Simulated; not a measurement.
# F₂H₄SSi₂: a spread of methods and bases

Aim: run F₂H₄SSi₂ under a spread of inputs, and see what each costs and gives.

Program: an electronic-structure code, Gaussian basis. Level of theory: the settings change from run to run. These are calculated values, not measurements.

**1. The geometry**

An earlier PBE0-D4 in a triple-zeta def2 set relaxation fixed the geometry.

SMILES `F[SiH2][SiH](F)S`, 9 atoms, charge 0, spin multiplicity 1.

Atoms are counted from 1 here; the program's logs count them from 0.

Bond lengths: F1–Si2 1.609 Å, Si2–Si3 2.348 Å, Si2–H6 1.485 Å, Si2–H7 1.484 Å, Si3–F4 1.603 Å, Si3–S5 2.120 Å, Si3–H8 1.483 Å, S5–H9 1.345 Å. Angles: F1–Si2–Si3 106.6°, F1–Si2–H6 108.1°, F1–Si2–H7 107.9°, Si3–Si2–H6 110.3°, Si3–Si2–H7 113.7°, H6–Si2–H7 110.0°, Si2–Si3–F4 109.4°, Si2–Si3–S5 107.7°, Si2–Si3–H8 114.5°, F4–Si3–S5 112.4°, F4–Si3–H8 107.2°, S5–Si3–H8 105.7°, Si3–S5–H9 94.3°.

**2. wB97M-V/def2-TZVPD**

Set apart from the defaults: charge -1, multiplicity 2, restricted open-shell orbitals, relativity set to none, high accuracy.

The input, in.yaml:

```yaml
crystal:
  periodic: [false, false, false]
  atoms:
    - {symbol: F, position_ang: [-1.421022, 0.404669, 1.506687]}
    - {symbol: Si, position_ang: [0.171287, 0.384940, 1.277748]}
    - {symbol: Si, position_ang: [0.529310, -0.472780, -0.878085]}
    - {symbol: F, position_ang: [0.557342, -2.074492, -0.816828]}
    - {symbol: S, position_ang: [-1.017551, 0.259917, -2.128623]}
    - {symbol: H, position_ang: [0.667707, 1.781744, 1.366708]}
    - {symbol: H, position_ang: [0.776884, -0.437450, 2.355029]}
    - {symbol: H, position_ang: [1.796702, -0.036710, -1.511668]}
    - {symbol: H, position_ang: [-1.972261, 0.143963, -1.188068]}
basis:
  gaussian: {orbitals: def2-TZVPD}
total_charge: -1
magnetization: {spin_polarized: false, initial_magnetization: 1}
hamiltonian: {xc: {name: wB97M-V}, pseudopotentials: {relativity: none}}
accuracy: high
output: {forces: true}
```

Command:

```
$ dft run in.yaml --threads 4 --pin off --events-out ev --progress --plain --max-ram 10444MiB
```

The program printed, shortened:

```text
Functional definition: wB97M-V
  name "wB97M-V"
  cite "Mardirossian & Head-Gordon, J. Chem. Phys. 144, 214110 (2016) doi:10.1063/1.4952647"
  cite "Becke, J. Chem. Phys. 107, 8554 (1997) doi:10.1063/1.475007"
  cite "Vydrov & Van Voorhis, J. Chem. Phys. 133, 244103 (2010) doi:10.1063/1.3521275"
  # Of w^i u^j: cxij and so on, Table III.
[...]
  gx(w, u) = 1 - cx + cx01*u + cx10*w
  gss(w, u) = css00 + css04*u^4 + css10*w + css20*w^2 + css43*w^4*u^3
  gos(w, u) = cos00 + cos10*w + (cos20 + cos21*u)*w^2 + (cos60 + cos61*u)*w^6
[...]
      + integral(e_c_pw_mod_opposite_spin*gos(b97_w_opposite, b97_u_opposite)) + vv10(b, c)
4061 factors; integrals over basis functions are off by at most 3.8e-9 eV
700 factors; integrals over basis functions are off by at most 2.1e-9 eV
[...]
mean field -32093.50060145 eV, -1179.4143933474 hartree, gradient 8.9e-8 eV, S^2 0.750000; 6 other end points of the search recorded, 0 dependent functions left out
[...]
reference -32093.50060474 eV, -1179.4143934682 hartree; 34, 33 occupied and 214, 215 virtual orbitals, 4061 factors
Total energy: -32093.50060474 eV, -1179.4143934682 hartree
Atom 0 at    -1.421022     0.404669     1.506687 Å, force    -1.376451     0.275180     0.543878 eV/Å
Atom 1 at     0.171287     0.384940     1.277748 Å, force     1.613854    -0.618515    -1.245573 eV/Å
Atom 2 at     0.529310    -0.472780    -0.878085 Å, force     0.406666     1.023285     2.193384 eV/Å
Atom 3 at     0.557342    -2.074492    -0.816828 Å, force     0.181780    -0.897714    -0.294125 eV/Å
Atom 4 at    -1.017551     0.259917    -2.128623 Å, force    -0.502096     0.288108    -0.952814 eV/Å
Atom 5 at     0.667707     1.781744     1.366708 Å, force    -0.239464     0.121362     0.113905 eV/Å
Atom 6 at     0.776884    -0.437450     2.355029 Å, force    -0.078776    -0.006851     0.050902 eV/Å
Atom 7 at     1.796702    -0.036710    -1.511668 Å, force    -0.123733    -0.185126    -0.482498 eV/Å
Atom 8 at    -1.972261     0.143963    -1.188068 Å, force     0.118220     0.000271     0.072940 eV/Å
Dipole moment:    -0.005258    -0.098063    -0.309727 e Å
```

Run time: 4.5 min. Hardware: 4 threads of Arm Neoverse V1, shared host; peak memory 3.3 GiB.

Largest force 2.454 eV/Å.

**3. B2GP-PLYP/cc-pVTZ**

Options: the search for lower states set to full.

in.yaml: that of step 2 with these lines changed.

```diff
@@ -13,7 +13,5 @@
 basis:
-  gaussian: {orbitals: def2-TZVPD}
-total_charge: -1
-magnetization: {spin_polarized: false, initial_magnetization: 1}
-hamiltonian: {xc: {name: wB97M-V}, pseudopotentials: {relativity: none}}
-accuracy: high
+  gaussian: {orbitals: cc-pVTZ}
+hamiltonian: {xc: {name: B2GP-PLYP}}
+scf: {lower_state_search: full}
 output: {forces: true}
```

The command is unchanged.

The program printed, shortened:

```text
Functional definition: B2GP-PLYP
  name "B2GP-PLYP"
  cite "Karton, Tarnopolsky, Lamère, Schatz & Martin, J. Phys. Chem. A 112, 12868 (2008) doi:10.1021/jp801805p"
  cite "Becke, Phys. Rev. A 38, 3098 (1988) doi:10.1103/PhysRevA.38.3098"
  cite "Lee, Yang & Parr, Phys. Rev. B 37, 785 (1988) doi:10.1103/PhysRevB.37.785"
[...]
1283 factors; integrals over basis functions are off by at most 1.1e-3 eV
[...]
mean field -32069.50327276 eV, -1178.5325077838 hartree, gradient 7.7e-6 eV, S^2 0.000000; 0 other end points of the search recorded, 0 dependent functions left out
17 core orbitals not correlated: weight in the atoms' cores, before any rotation towards them, 1.000 or more for the frozen orbitals, at most 0.000 for the correlated occupied ones
reference -32069.50340054 eV, -1178.5325124797 hartree; 16, 16 occupied and 185, 185 virtual orbitals, 1283 factors
second order -28.50423741 eV of doubles, -0.00000000 eV of singles
[...]
Total energy: -32079.76492601 eV, -1178.9096165851 hartree
Atom 0 at    -1.421022     0.404669     1.506687 Å, force    -0.247859     0.003477     0.034171 eV/Å
Atom 1 at     0.171287     0.384940     1.277748 Å, force     0.364902     0.064070     0.133196 eV/Å
Atom 2 at     0.529310    -0.472780    -0.878085 Å, force     0.271900     0.237670     0.007524 eV/Å
Atom 3 at     0.557342    -2.074492    -0.816828 Å, force     0.000563    -0.257558     0.003650 eV/Å
Atom 4 at    -1.017551     0.259917    -2.128623 Å, force    -0.224865     0.041431    -0.042555 eV/Å
Atom 5 at     0.667707     1.781744     1.366708 Å, force    -0.049409    -0.143177    -0.000509 eV/Å
Atom 6 at     0.776884    -0.437450     2.355029 Å, force    -0.059195     0.089431    -0.107094 eV/Å
Atom 7 at     1.796702    -0.036710    -1.511668 Å, force    -0.123398    -0.049252     0.062565 eV/Å
Atom 8 at    -1.972261     0.143963    -1.188068 Å, force     0.067361     0.013906    -0.090947 eV/Å
Dipole moment:     0.193476     0.179022     0.141404 e Å
```

Run time: 13 s. Hardware: 4 threads of Arm Neoverse V1, shared host; peak memory 0.69 GiB.

Largest force 0.394 eV/Å, dipole 1.44 D.

**4. revPBE/cc-pVTZ**

Options: D3(BJ) dispersion.

in.yaml: that of step 3 with these lines changed.

```diff
@@ -14,4 +14,3 @@
   gaussian: {orbitals: cc-pVTZ}
-hamiltonian: {xc: {name: B2GP-PLYP}}
-scf: {lower_state_search: full}
+hamiltonian: {xc: {name: revPBE}, dispersion: d3bj}
 output: {forces: true}
```

Launched as before.

The program printed, shortened:

```text
Functional definition: revPBE
  name "revPBE"
  cite "Zhang & Yang, Phys. Rev. Lett. 80, 890 (1998) doi:10.1103/PhysRevLett.80.890"
  cite "Perdew, Burke & Ernzerhof, Phys. Rev. Lett. 77, 3865 (1996) doi:10.1103/PhysRevLett.77.3865"
[...]
1350 factors; their error is unknown
[...]
mean field -32089.37311629 eV, -1179.2627110652 hartree, gradient 5.2e-5 eV, S^2 0.000000; 0 other end points of the search recorded, 0 dependent functions left out
[...]
reference -32089.37316715 eV, -1179.2627129345 hartree; 33, 33 occupied and 185, 185 virtual orbitals, 1350 factors
Total energy: -32089.90876186 eV, -1179.2823956770 hartree
Atom 0 at    -1.421022     0.404669     1.506687 Å, force    -1.089317     0.010964     0.169461 eV/Å
Atom 1 at     0.171287     0.384940     1.277748 Å, force     0.817433    -0.014512    -0.187251 eV/Å
Atom 2 at     0.529310    -0.472780    -0.878085 Å, force     0.177283     0.768266     0.194857 eV/Å
Atom 3 at     0.557342    -2.074492    -0.816828 Å, force     0.021703    -1.145572     0.040747 eV/Å
Atom 4 at    -1.017551     0.259917    -2.128623 Å, force    -0.132651     0.212800    -0.525353 eV/Å
Atom 5 at     0.667707     1.781744     1.366708 Å, force     0.104393     0.231278     0.018676 eV/Å
Atom 6 at     0.776884    -0.437450     2.355029 Å, force     0.118955    -0.139209     0.185442 eV/Å
Atom 7 at     1.796702    -0.036710    -1.511668 Å, force     0.204154     0.099513    -0.119403 eV/Å
Atom 8 at    -1.972261     0.143963    -1.188068 Å, force    -0.221953    -0.023529     0.222825 eV/Å
Dipole moment:     0.148957     0.157795     0.125729 e Å
```

It took 2.4 s on 4 threads of Arm Neoverse V1, shared host.

Largest force 1.147 eV/Å, dipole 1.20 D.

**5. r2SCAN0/STO-3G**

Set apart from the defaults: unrestricted orbitals, D3(BJ) with three-body dispersion.

in.yaml: that of step 4 with these lines changed.

```diff
@@ -13,4 +13,5 @@
 basis:
-  gaussian: {orbitals: cc-pVTZ}
-hamiltonian: {xc: {name: revPBE}, dispersion: d3bj}
+  gaussian: {orbitals: STO-3G}
+magnetization: {spin_polarized: true, initial_magnetization: 0}
+hamiltonian: {xc: {name: r2SCAN0}, dispersion: d3bjatm}
 output: {forces: true}
```

The command is unchanged.

The program printed, shortened:

```text
Functional definition: r2SCAN0
  name "r2SCAN0"
  cite "Bursch, Neugebauer, Ehlert & Grimme, J. Chem. Phys. 156, 134105 (2022) doi:10.1063/5.0086040"
  cite "Furness, Kaplan, Ning, Perdew & Sun, J. Phys. Chem. Lett. 11, 8208 (2020) doi:10.1021/acs.jpclett.0c02405"
  cite "Furness, Kaplan, Ning, Perdew & Sun, J. Phys. Chem. Lett. 11, 9248 (2020) doi:10.1021/acs.jpclett.0c03077"
  parent r2scan
[...]
484 factors; integrals over basis functions are off by at most 4.1e-5 eV
[...]
mean field -31706.48293758 eV, -1165.1917565300 hartree, gradient 7.4e-6 eV, S^2 0.000000; 0 other end points of the search recorded, 0 dependent functions left out
[...]
reference -31706.48294250 eV, -1165.1917567110 hartree; 33, 33 occupied and 8, 8 virtual orbitals, 484 factors
Total energy: -31706.56114337 eV, -1165.1946305397 hartree
Atom 0 at    -1.421022     0.404669     1.506687 Å, force    -1.402713     0.080757     0.290016 eV/Å
Atom 1 at     0.171287     0.384940     1.277748 Å, force     2.031984    -0.031279    -0.526730 eV/Å
Atom 2 at     0.529310    -0.472780    -0.878085 Å, force     0.601988     2.112218     0.626372 eV/Å
Atom 3 at     0.557342    -2.074492    -0.816828 Å, force    -0.012358    -1.499708    -0.076243 eV/Å
Atom 4 at    -1.017551     0.259917    -2.128623 Å, force     0.031582    -0.082667    -0.207011 eV/Å
Atom 5 at     0.667707     1.781744     1.366708 Å, force    -0.219230    -0.927274     0.045385 eV/Å
Atom 6 at     0.776884    -0.437450     2.355029 Å, force    -0.261775     0.586249    -0.679752 eV/Å
Atom 7 at     1.796702    -0.036710    -1.511668 Å, force    -0.718761    -0.224379     0.442977 eV/Å
Atom 8 at    -1.972261     0.143963    -1.188068 Å, force    -0.050717    -0.013917     0.084986 eV/Å
Dipole moment:     0.168648     0.045002     0.210785 e Å
```

Run time: 2.1 s. Hardware: 4 threads of Arm Neoverse V1, shared host.

Largest force 2.284 eV/Å, dipole 1.31 D, ⟨S²⟩ 0.000.

**6. wPBEh/6-31G**

in.yaml: that of step 5 with these lines changed.

```diff
@@ -13,5 +13,4 @@
 basis:
-  gaussian: {orbitals: STO-3G}
-magnetization: {spin_polarized: true, initial_magnetization: 0}
-hamiltonian: {xc: {name: r2SCAN0}, dispersion: d3bjatm}
+  gaussian: {orbitals: 6-31G}
+hamiltonian: {xc: {name: wPBEh}}
 output: {forces: true}
```

The command is unchanged.

The program printed, shortened:

```text
Functional definition: wPBEh
  name "wPBEh"
  cite "Heyd, Scuseria & Ernzerhof, J. Chem. Phys. 118, 8207 (2003) doi:10.1063/1.1564060"
  cite "Krukau, Vydrov, Izmaylov & Scuseria, J. Chem. Phys. 125, 224106 (2006) doi:10.1063/1.2404663"
  cite "Heyd & Scuseria, J. Chem. Phys. 120, 7274 (2004) doi:10.1063/1.1668634"
  cite "Ernzerhof & Perdew, J. Chem. Phys. 109, 3313 (1998) doi:10.1063/1.476928"
  cite "Perdew, Burke & Ernzerhof, Phys. Rev. Lett. 77, 3865 (1996) doi:10.1103/PhysRevLett.77.3865"
  parent pbe
[...]
699 factors; integrals over basis functions are off by at most 2.8e-4 eV
116 factors; integrals over basis functions are off by at most 3.2e-7 eV
[...]
mean field -32073.14719628 eV, -1178.6664195034 hartree, gradient 7.8e-5 eV, S^2 0.000000; 0 other end points of the search recorded, 0 dependent functions left out
[...]
reference -32073.14723827 eV, -1178.6664210464 hartree; 33, 33 occupied and 32, 32 virtual orbitals, 699 factors
Total energy: -32073.14723827 eV, -1178.6664210464 hartree
Atom 0 at    -1.421022     0.404669     1.506687 Å, force    -3.563269     0.034245     0.383237 eV/Å
Atom 1 at     0.171287     0.384940     1.277748 Å, force     3.270136    -0.128407    -0.388089 eV/Å
Atom 2 at     0.529310    -0.472780    -0.878085 Å, force     1.002187     3.027410     0.662730 eV/Å
Atom 3 at     0.557342    -2.074492    -0.816828 Å, force     0.067788    -3.679384     0.185027 eV/Å
Atom 4 at    -1.017551     0.259917    -2.128623 Å, force    -0.568420     0.511279    -1.233776 eV/Å
Atom 5 at     0.667707     1.781744     1.366708 Å, force     0.154898     0.278405    -0.057849 eV/Å
Atom 6 at     0.776884    -0.437450     2.355029 Å, force     0.187402    -0.191868     0.178163 eV/Å
Atom 7 at     1.796702    -0.036710    -1.511668 Å, force     0.249514     0.111215    -0.093823 eV/Å
Atom 8 at    -1.972261     0.143963    -1.188068 Å, force    -0.800237     0.037106     0.364379 eV/Å
Dipole moment:     0.397312     0.288008     0.307371 e Å
```

Run time: 1.4 s. Hardware: 4 threads of Arm Neoverse V1, shared host.

Largest force 3.685 eV/Å, dipole 2.78 D.

**7. PBE0-DH/def2-mTZVP**

in.yaml: that of step 6 with these lines changed.

```diff
@@ -13,4 +13,3 @@
 basis:
-  gaussian: {orbitals: 6-31G}
-hamiltonian: {xc: {name: wPBEh}}
-output: {forces: true}
+  gaussian: {orbitals: def2-mTZVP}
+hamiltonian: {xc: {name: PBE0-DH}}
```

Same command.

The program printed, shortened:

```text
Functional definition: PBE0-DH
  name "PBE0-DH"
  cite "Brémond & Adamo, J. Chem. Phys. 135, 024106 (2011) doi:10.1063/1.3604569"
  cite "Perdew, Burke & Ernzerhof, Phys. Rev. Lett. 77, 3865 (1996) doi:10.1103/PhysRevLett.77.3865"
[...]
996 factors; integrals over basis functions are off by at most 1.2e-3 eV
[...]
mean field -32074.78456686 eV, -1178.7265917622 hartree, gradient 6.6e-6 eV, S^2 0.000000; 0 other end points of the search recorded, 0 dependent functions left out
17 core orbitals not correlated: weight in the atoms' cores, before any rotation towards them, 1.000 or more for the frozen orbitals, at most 0.000 for the correlated occupied ones
reference -32074.78458805 eV, -1178.7265925411 hartree; 16, 16 occupied and 83, 83 virtual orbitals, 996 factors
second order -22.97062586 eV of doubles, -0.00000000 eV of singles
Total energy: -32077.65591629 eV, -1178.8321119074 hartree
```

Run time: 2.1 s. Hardware: 4 threads of Arm Neoverse V1, shared host.

**8. SVWN5/def2-mTZVP**

This run has charge +1, multiplicity 2, a grid of angular degree 23.

in.yaml: that of step 7 with these lines changed.

```diff
@@ -13,3 +13,6 @@
 basis:
-  gaussian: {orbitals: def2-mTZVP}
-hamiltonian: {xc: {name: PBE0-DH}}
+  gaussian: {orbitals: def2-mTZVP, final_grid: {core_spheres: 8, valence_spheres: 7, degree: 23}}
+total_charge: 1
+magnetization: {spin_polarized: true, initial_magnetization: 1}
+hamiltonian: {xc: {name: SVWN5}}
+output: {forces: true}
```

Launched as before.

The program printed, shortened:

```text
Functional definition: SVWN5
  name "SVWN5"
  cite "Dirac, Proc. Camb. Phil. Soc. 26, 376 (1930) doi:10.1017/S0305004100016108"
  cite "Slater, Phys. Rev. 81, 385 (1951) doi:10.1103/PhysRev.81.385"
  cite "Vosko, Wilk & Nusair, Can. J. Phys. 58, 1200 (1980) doi:10.1139/p80-159"
[...]
1116 factors; their error is unknown
[...]
mean field -31950.97972240 eV, -1174.1768476462 hartree, gradient 3.6e-5 eV, S^2 0.751135; 3 other end points of the search recorded, 0 dependent functions left out
[...]
reference -31950.97975557 eV, -1174.1768488651 hartree; 33, 32 occupied and 83, 84 virtual orbitals, 1116 factors
Total energy: -31950.97975557 eV, -1174.1768488651 hartree
Atom 0 at    -1.421022     0.404669     1.506687 Å, force     0.351078    -0.187195    -0.440037 eV/Å
Atom 1 at     0.171287     0.384940     1.277748 Å, force    -0.776450     1.049977     1.547535 eV/Å
Atom 2 at     0.529310    -0.472780    -0.878085 Å, force     0.848186    -1.346037    -1.047163 eV/Å
Atom 3 at     0.557342    -2.074492    -0.816828 Å, force    -0.277671     0.588288     0.311019 eV/Å
Atom 4 at    -1.017551     0.259917    -2.128623 Å, force     0.154219     0.626108    -0.253588 eV/Å
Atom 5 at     0.667707     1.781744     1.366708 Å, force     0.088002     0.146536    -0.395485 eV/Å
Atom 6 at     0.776884    -0.437450     2.355029 Å, force     0.213469    -0.571574    -0.182928 eV/Å
Atom 7 at     1.796702    -0.036710    -1.511668 Å, force     0.200527     0.084187     0.135254 eV/Å
Atom 8 at    -1.972261     0.143963    -1.188068 Å, force    -0.801361    -0.390290     0.325392 eV/Å
Dipole moment:     0.230017     0.403025    -0.099188 e Å
```

It took 2.2 s on 4 threads of Arm Neoverse V1, shared host.

Largest force 2.025 eV/Å, ⟨S²⟩ 0.751.

**9. RPBE/def2-TZVPP**

Options: relativity set to none, the search for lower states set to full.

in.yaml: that of step 8 with these lines changed.

```diff
@@ -13,6 +13,5 @@
 basis:
-  gaussian: {orbitals: def2-mTZVP, final_grid: {core_spheres: 8, valence_spheres: 7, degree: 23}}
-total_charge: 1
-magnetization: {spin_polarized: true, initial_magnetization: 1}
-hamiltonian: {xc: {name: SVWN5}}
+  gaussian: {orbitals: def2-TZVPP}
+hamiltonian: {xc: {name: RPBE}, pseudopotentials: {relativity: none}}
+scf: {lower_state_search: full}
 output: {forces: true}
```

Same command.

The program printed, shortened:

```text
Functional definition: RPBE
  name "RPBE"
  cite "Hammer, Hansen & Nørskov, Phys. Rev. B 59, 7413 (1999) doi:10.1103/PhysRevB.59.7413"
  cite "Perdew, Burke & Ernzerhof, Phys. Rev. Lett. 77, 3865 (1996) doi:10.1103/PhysRevLett.77.3865"
[...]
1408 factors; their error is unknown
[...]
mean field -32093.64929250 eV, -1179.4198576425 hartree, gradient 2.6e-5 eV, S^2 0.000000; 0 other end points of the search recorded, 0 dependent functions left out
[...]
reference -32093.64933465 eV, -1179.4198591915 hartree; 33, 33 occupied and 211, 211 virtual orbitals, 1408 factors
Total energy: -32093.64933465 eV, -1179.4198591915 hartree
Atom 0 at    -1.421022     0.404669     1.506687 Å, force    -0.866839     0.014714     0.174236 eV/Å
Atom 1 at     0.171287     0.384940     1.277748 Å, force     0.622666     0.011789    -0.074772 eV/Å
Atom 2 at     0.529310    -0.472780    -0.878085 Å, force     0.147766     0.553521     0.104618 eV/Å
Atom 3 at     0.557342    -2.074492    -0.816828 Å, force     0.037715    -0.931723     0.032008 eV/Å
Atom 4 at    -1.017551     0.259917    -2.128623 Å, force    -0.137773     0.195692    -0.487086 eV/Å
Atom 5 at     0.667707     1.781744     1.366708 Å, force     0.095373     0.205926     0.029578 eV/Å
Atom 6 at     0.776884    -0.437450     2.355029 Å, force     0.106604    -0.114405     0.171552 eV/Å
Atom 7 at     1.796702    -0.036710    -1.511668 Å, force     0.189311     0.083891    -0.109890 eV/Å
Atom 8 at    -1.972261     0.143963    -1.188068 Å, force    -0.194822    -0.019405     0.159757 eV/Å
Dipole moment:     0.152451     0.170986     0.112083 e Å
```

It took 2.7 s on 4 threads of Arm Neoverse V1, shared host.

Largest force 0.933 eV/Å, dipole 1.22 D.

**10. PBE0-DH/aug-cc-pVTZ**

Set apart from the defaults: a point charge of 2.00 e beside it.

in.yaml: that of step 9 with these lines changed.

```diff
@@ -13,5 +13,3 @@
 basis:
-  gaussian: {orbitals: def2-TZVPP}
-hamiltonian: {xc: {name: RPBE}, pseudopotentials: {relativity: none}}
-scf: {lower_state_search: full}
-output: {forces: true}
+  gaussian: {orbitals: aug-cc-pVTZ, point_charges: [{charge: 2.00, position_ang: [6.315, -0.792, 0.903]}]}
+hamiltonian: {xc: {name: PBE0-DH}}
```

The command is unchanged.

The program printed, shortened:

```text
Functional definition: PBE0-DH
  name "PBE0-DH"
  cite "Brémond & Adamo, J. Chem. Phys. 135, 024106 (2011) doi:10.1063/1.3604569"
  cite "Perdew, Burke & Ernzerhof, Phys. Rev. Lett. 77, 3865 (1996) doi:10.1103/PhysRevLett.77.3865"
[...]
1920 factors; integrals over basis functions are off by at most 1.2e-3 eV
[...]
mean field -32075.86476403 eV, -1178.7662882759 hartree, gradient 6.6e-6 eV, S^2 0.000000; 0 other end points of the search recorded, 0 dependent functions left out
17 core orbitals not correlated: weight in the atoms' cores, before any rotation towards them, 1.000 or more for the frozen orbitals, at most 0.000 for the correlated occupied ones
reference -32075.86480124 eV, -1178.7662896436 hartree; 16, 16 occupied and 301, 301 virtual orbitals, 1920 factors
second order -31.20864189 eV of doubles, -0.00000000 eV of singles
Total energy: -32079.76588148 eV, -1178.9096516981 hartree
```

Run time: 13 s. Hardware: 4 threads of Arm Neoverse V1, shared host; peak memory 1.4 GiB.

**11. All runs side by side**

```csv
level,charge,multiplicity,geometry,functions,energy (eV),time
wB97M-V/def2-TZVPD,-1,2,relaxed,248,-32093.501,4.5 min
B2GP-PLYP/cc-pVTZ,0,1,relaxed,218,-32079.765,13 s
revPBE/cc-pVTZ,0,1,relaxed,218,-32089.909,2.4 s
r2SCAN0/STO-3G,0,1,relaxed,41,-31706.561,2.1 s
wPBEh/6-31G,0,1,relaxed,65,-32073.147,1.4 s
PBE0-DH/def2-mTZVP,0,1,relaxed,116,-32077.656,2.1 s
SVWN5/def2-mTZVP,1,2,relaxed,116,-31950.980,2.2 s
RPBE/def2-TZVPP,0,1,relaxed,244,-32093.649,2.7 s
PBE0-DH/aug-cc-pVTZ,0,1,"relaxed, point charge",334,-32079.766,13 s
```

**12. What came out**

| quantity | value |
| --- | --- |
| runs | 9 |
| quickest | wPBEh/6-31G, 1.4 s |
| slowest | wB97M-V/def2-TZVPD, 4.5 min |
| spread of total energies, same state and geometry | 387.1 eV |
| dipole, same state and geometry | 1.20 to 2.78 D |

Run time spans a factor of 194, from wPBEh/6-31G to wB97M-V/def2-TZVPD. The jobs differ in tasks and options as well as level. Total energies at one charge and spin differ by 387 eV between levels, so only differences within one level mean anything. At the PBE0-D4/def2-TZVP geometry and in the same state, runs without warnings or point charges leave forces up to 3.68 eV/Å (wPBEh/6-31G). At that geometry and state the dipole changes by 131 % between the lowest and highest value.
